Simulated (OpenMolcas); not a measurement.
**Pt⁴⁺ among point charges: CASSCF and CASPT2 levels and susceptibility**

How does a field of 4 point charges split the states of Pt⁴⁺, and what χT follows?

The numbers are computed with OpenMolcas 26.06 (state-averaged CASSCF and CASPT2, spin-orbit coupling by RASSI with atomic mean-field integrals), except any that are marked as measured or tabulated.

## 1. What is computed

| Quantity | Value |
| --- | --- |
| Species | Pt⁴⁺ (platinum, Z = 78, 74 electrons) |
| Basis | ANO-RCC-VDZP [7s6p4d2f], 59 functions |
| Scalar Hamiltonian | DKH2, point nucleus |
| Inactive shells | 1s 2s 2p 3s 3p 3d 4s 4p 4d 4f 5s 5p |
| Active space | 6 electrons in 5 orbitals (5d) |
| Some configurations of this space | 5d6 |
| Orbitals | optimised for each spin and parity, averaged over all roots |

The outer shells:

5d6
```
5d [↑↓][↑ ][↑ ][↑ ][↑ ]
```

The ion sits among 4 point charges of -2.5 e arranged as a tetrahedron (Td), 2.08 Å from the ion.

The work runs as a chain of OpenMolcas steps in one folder; each step below is one input file. Labels, J, g values, rates, χT and fits are worked out afterwards by a script from the matrices that RASSI stores.

## 2. Basis and integrals

The input, a.inp:

```
&GATEWAY
Coord
1

Pt 0.0 0.0 0.0
Basis=ANO-RCC-VDZP
Group=NoSym
NoMove
AngMom=0.0 0.0 0.0
AMFI
XField
4 Angstrom 0
1.200889 1.200889 1.200889 -2.500000
1.200889 -1.200889 -1.200889 -2.500000
-1.200889 1.200889 -1.200889 -2.500000
-1.200889 -1.200889 1.200889 -2.500000
&SEWARD
```

Standard output:

```text
Basis set label: PT.ANO-RCC...7S6P4D2F.

      Electronic valence basis set:
      ------------------
      Associated Effective Charge  78.000000 au
      Associated Actual Charge     78.000000 au
      Nuclear Model: Point charge

      Shell  nPrim  nBasis  Cartesian Spherical Contaminant
         s      24       7        X
         p      21       6        X
         d      15       4                 X
         f      11       2                 X
                  Relativistic Douglas-Kroll-Hess integrals:
                    - DKH order of Hamiltonian: 2
                    - DKH order of Properties : 0
                  Atomic mean-field integrals
```

## 3. CASSCF: quintets, 5 roots

The input, a.inp:

```
&RASSCF
FileOrb=start.orb
Symmetry=1
Spin=5
nActEl=6 0 0
Inactive=34
Ras2=5
CIRoot=5 5 1
SDav=5
CIMx=300
Iter=120 100
PrWF=0.3
OrbListing=Nothing
MaxOrb=0
>>> COPY $Project.JobIph JOB001
```

start.orb holds the contracted functions of the basis, ordered by shell, or the orbitals of the step before.

Standard output (excerpt; [...] marks lines left out):

```text
[...]
      Number of active orbitals                  5
[...]
      Spin quantum number                      2.0
[...]
      Active orbitals                            5
[...]
      Number of CSFs                             5
      Number of root(s) required                 5
[...]
      Convergence after  8 iterations
[...]
      Natural orbitals and occupation numbers for root  1
      sym 1:   1.000000   1.000000   1.000000   1.000000   2.000000
      Natural orbitals and occupation numbers for root  2
      sym 1:   1.000000   1.000000   2.000000   1.000000   1.000000
      Natural orbitals and occupation numbers for root  3
      sym 1:   1.000000   1.000000   1.000000   2.000000   1.000000
::    RASSCF root number  1 Total energy: -18402.56391156
::    RASSCF root number  2 Total energy: -18402.56391156
::    RASSCF root number  3 Total energy: -18402.54822633
::    RASSCF root number  4 Total energy: -18402.54822633
::    RASSCF root number  5 Total energy: -18402.54822633
```

## 4. CASSCF: triplets, 45 roots

The input, a.inp:

```
&RASSCF
FileOrb=start.orb
Symmetry=1
Spin=3
nActEl=6 0 0
Inactive=34
Ras2=5
CIRoot=45 45 1
SDav=45
CIMx=300
Iter=120 100
PrWF=0.3
OrbListing=Nothing
MaxOrb=0
>>> COPY $Project.JobIph JOB002
```

Standard output (excerpt; [...] marks lines left out):

```text
[...]
      Number of active orbitals                  5
[...]
      Spin quantum number                      1.0
[...]
      Active orbitals                            5
[...]
      Number of CSFs                            45
      Number of root(s) required                45
[...]
      Convergence after  7 iterations
[...]
      Natural orbitals and occupation numbers for root  1
      sym 1:   0.309703   1.014607   1.806985   0.990957   1.877748
      Natural orbitals and occupation numbers for root  2
      sym 1:   1.004654   0.998737   1.903361   0.325352   1.767896
      Natural orbitals and occupation numbers for root  3
      sym 1:   1.019836   0.312577   1.794029   0.985848   1.887710
::    RASSCF root number  1 Total energy: -18402.48303296
::    RASSCF root number  2 Total energy: -18402.48303296
::    RASSCF root number  3 Total energy: -18402.48303296
[...]
::    RASSCF root number 27 Total energy: -18402.44045995
::    RASSCF root number 28 Total energy: -18402.43774512
::    RASSCF root number 29 Total energy: -18402.43774512
::    RASSCF root number 30 Total energy: -18402.43774512
```

## 5. Reference wave functions, singlets, 50 roots

The input, a.inp:

```
&RASSCF
FileOrb=start.orb
Symmetry=1
Spin=1
nActEl=6 0 0
Inactive=34
Ras2=5
CIRoot=50 50 1
SDav=50
CIMx=300
Iter=120 100
PrWF=0.3
OrbListing=Nothing
MaxOrb=0
>>> COPY $Project.JobIph JOB003
```

Standard output (excerpt; [...] marks lines left out):

```text
[...]
      Number of active orbitals                  5
[...]
      Spin quantum number                      0.0
[...]
      Active orbitals                            5
[...]
      Number of CSFs                            50
      Number of root(s) required                50
[...]
      Convergence after  7 iterations
[...]
      Natural orbitals and occupation numbers for root  1
      sym 1:   1.715086   0.585156   1.759096   1.140170   0.800492
      Natural orbitals and occupation numbers for root  2
      sym 1:   1.759096   1.098722   1.715086   0.543708   0.883387
      Natural orbitals and occupation numbers for root  3
      sym 1:   1.859894   1.306162   1.814914   0.648862   0.370169
::    RASSCF root number  1 Total energy: -18402.43883943
::    RASSCF root number  2 Total energy: -18402.43883943
::    RASSCF root number  3 Total energy: -18402.43853878
[...]
::    RASSCF root number 27 Total energy: -18402.37931095
::    RASSCF root number 28 Total energy: -18402.37931095
::    RASSCF root number 29 Total energy: -18402.36293798
::    RASSCF root number 30 Total energy: -18402.36293798
```

## 6. State interaction with spin-orbit coupling

The input, a.inp:

```
&RASSI
NrOfJobIphs=3 5 45 50
1 2 3 4 5
1 2 3 4 5 6 7 8 9 10 11 12 13 14 15 16 17 18 19 20 21 22 23 24 25 26 27
28 29 30 31 32 33 34 35 36 37 38 39 40 41 42 43 44 45
1 2 3 4 5 6 7 8 9 10 11 12 13 14 15 16 17 18 19 20 21 22 23 24 25 26 27
28 29 30 31 32 33 34 35 36 37 38 39 40 41 42 43 44 45 46 47 48 49 50
IphNames
JOB001
JOB002
JOB003
EJob
SpinOrbit
DIPRint=1.0
SOCoupling=1000.0
Subsets=2
Property=9
'ANGMOM' 1 'ANGMOM' 2 'ANGMOM' 3 'MLTPL  1' 1 'MLTPL  1' 2 'MLTPL  1' 3
'AMFI' 1 'AMFI' 2 'AMFI' 3
SOProperty=3
'ANGMOM' 1 'ANGMOM' 2 'ANGMOM' 3
```

Standard output (excerpt; [...] marks lines left out):

```text
SPIN-FREE ENERGIES:
  (Shifted by EMIN (a.u.) =     -18402.5639115604)
 SF State       Relative EMIN(au)   Rel lowest level(eV)    D:o, cm**(-1)      L_eff
     1             0.0000000000        0.0000000000              0.0000         2.0
     2             0.0000000000        0.0000000000              0.0000         2.0
     3             0.0156852270        0.4268167710           3442.5094         2.0
     4             0.0156852270        0.4268167710           3442.5094         2.0
     5             0.0156852270        0.4268167710           3442.5094         2.0
     6             0.0808785994        2.2008188069          17750.8008         4.5
     7             0.0808785994        2.2008188069          17750.8008         4.5
     8             0.0808785994        2.2008188069          17750.8008         4.5
     9             0.0888578696        2.4179458102          19502.0482         4.9
    10             0.0888578696        2.4179458102          19502.0482         4.9
[...]
Eigenvalues of complex Hamiltonian:
   -----------------------------------
  (Shifted by EMIN (a.u.) =     -18402.5639115604)
 SO State       Relative EMIN(au)   Rel lowest level(eV)    D:o, cm**(-1)     J-value
     1            -0.0425245638        0.0000000000              0.0000         3.2
     2            -0.0416208194        0.0245921402            198.3490         3.6
     3            -0.0416208194        0.0245921402            198.3490         3.4
     4            -0.0416208194        0.0245921403            198.3490         2.3
     5            -0.0414425446        0.0294432446            237.4758         3.2
     6            -0.0414425446        0.0294432446            237.4758         3.0
     7            -0.0392046363        0.0903398320            728.6399         3.1
     8            -0.0392046363        0.0903398320            728.6399         3.2
     9            -0.0392046363        0.0903398321            728.6399         3.1
    10            -0.0111193117        0.8545804466           6892.6561         2.4
    11            -0.0089337518        0.9140525616           7372.3311         2.0
[...]
```

These steps took 44 s in all on 1 thread, shared host.

Spin-free states, with their symmetry labels:

| state | degeneracy | E (cm-1) | free-ion L (%) |
| --- | --- | --- | --- |
| 5E | 2 | 0 | D (100) |
| 5T2 | 3 | 3443 | D (100) |
| 3T1 | 3 | 17751 | H (73) |
| 3E | 2 | 19502 | H (97) |
| 3T2 | 3 | 20857 | H (72) |
| 3T1 | 3 | 20882 | H (46) |
| 3A2 | 1 | 22690 | F (100) |
| 3T1 | 3 | 23221 | H (62) |
| 3A1 | 1 | 23866 | G (100) |
| 3T2 | 3 | 24177 | F (63) |
| 3E | 2 | 25209 | G (93) |
| 3T1 | 3 | 25664 | G (69) |
| 3T1 | 3 | 27094 | F (43) |
| 1E | 2 | 27450 | I (90) |
| 1T2 | 3 | 27516 | I (69) |
| 3T2 | 3 | 27690 | G (88) |
| 1A2 | 1 | 29197 | I (99) |
| 1T2 | 3 | 29738 | G (52) |
| 1A1 | 1 | 30024 | I (53) |
| 1T1 | 3 | 30424 | I (61) |
| 3E | 2 | 31478 | D (95) |
| 1T2 | 3 | 32206 | I (82) |
| 3T2 | 3 | 32664 | D (97) |
| 1E | 2 | 33033 | G (93) |

With spin-orbit coupling:

| E (cm-1) | Degeneracy | Label | 2S+1 |
| --- | --- | --- | --- |
| 0.0 | 1 | A1 | 5 |
| 198.3 | 3 | T1 | 5 |
| 237.5 | 2 | E | 5 |
| 728.6 | 3 | T2 | 5 |
| 6893 | 1 | A2 | 5 |
| 7372 | 3 | T2 | 5 |
| 7553 | 2 | E | 5 |
| 9472 | 3 | T2 | 5 |
| 9640 | 3 | T1 | 5 |
| 12799 | 3 | T1 | 5 |
| 12982 | 1 | A1 | 5 |
| 17526 | 3 | T2 | 3 |
| 19150 | 2 | E | 3 |
| 19788 | 3 | T1 | 3 |
| 20234 | 1 | A1 | 3 |
| 23344 | 2 | E | 3 |
| 23567 | 3 | T2 | 3 |
| 23672 | 3 | T1 | 3 |
| 23784 | 3 | T1 | 3 |
| 23900 | 1 | A1 | 3 |
| 24055 | 3 | T2 | 3 |
| 24411 | 2 | E | 3 |
| 24476 | 1 | A2 | 3 |
| 24766 | 3 | T1 | 3 |

The table of states holds 24 of 43 computed; the rest, higher up, is left out.

Powder χT (cm³ K/mol): 0.07 at 2 K, 0.18 at 5 K, 0.37 at 10 K, 0.73 at 20 K, 1.83 at 50 K, 3.36 at 100 K, 4.09 at 150 K, 4.42 at 200 K, 4.60 at 250 K, 4.71 at 300 K.

A ligand-field fit to the states below 45000 cm-1 gives 10Dq = -3271 cm-1, B = 919 cm-1 and C = 3820 cm-1 (C/B = 4.15), with a deviation of 56 cm-1.

Orbitals of the lowest block (energies include the constant potential of the surroundings):

| shell | space | energy (hartree) | mean occupation | ⟨r²⟩ (bohr²) |
| --- | --- | --- | --- | --- |
| 1s | inactive | -2889.5535 | 2.000 | 0.000375 |
| 2s | inactive | -512.9612 | 2.000 | 0.00612 |
| 2p | inactive | -446.7268 | 6.000 | 0.00512 |
| 3s | inactive | -122.4622 | 2.000 | 0.0398 |
| 3p | inactive | -102.7140 | 6.000 | 0.0407 |
| 3d | inactive | -80.2066 | 10.000 | 0.0340 |
| 4s | inactive | -27.1120 | 2.000 | 0.195 |
| 4p | inactive | -20.4845 | 6.000 | 0.220 |
| 4d | inactive | -12.0569 | 10.000 | 0.253 |
| 4f | inactive | -2.6979 | 14.000 | 0.317 |
| 5s | inactive | -3.7256 | 2.000 | 1.04 |
| 5p | inactive | -1.8495 | 6.000 | 1.34 |
| 5d | RAS2 |  | 6.000 | 2.41 |

(Part 1 of 2 ends here.)
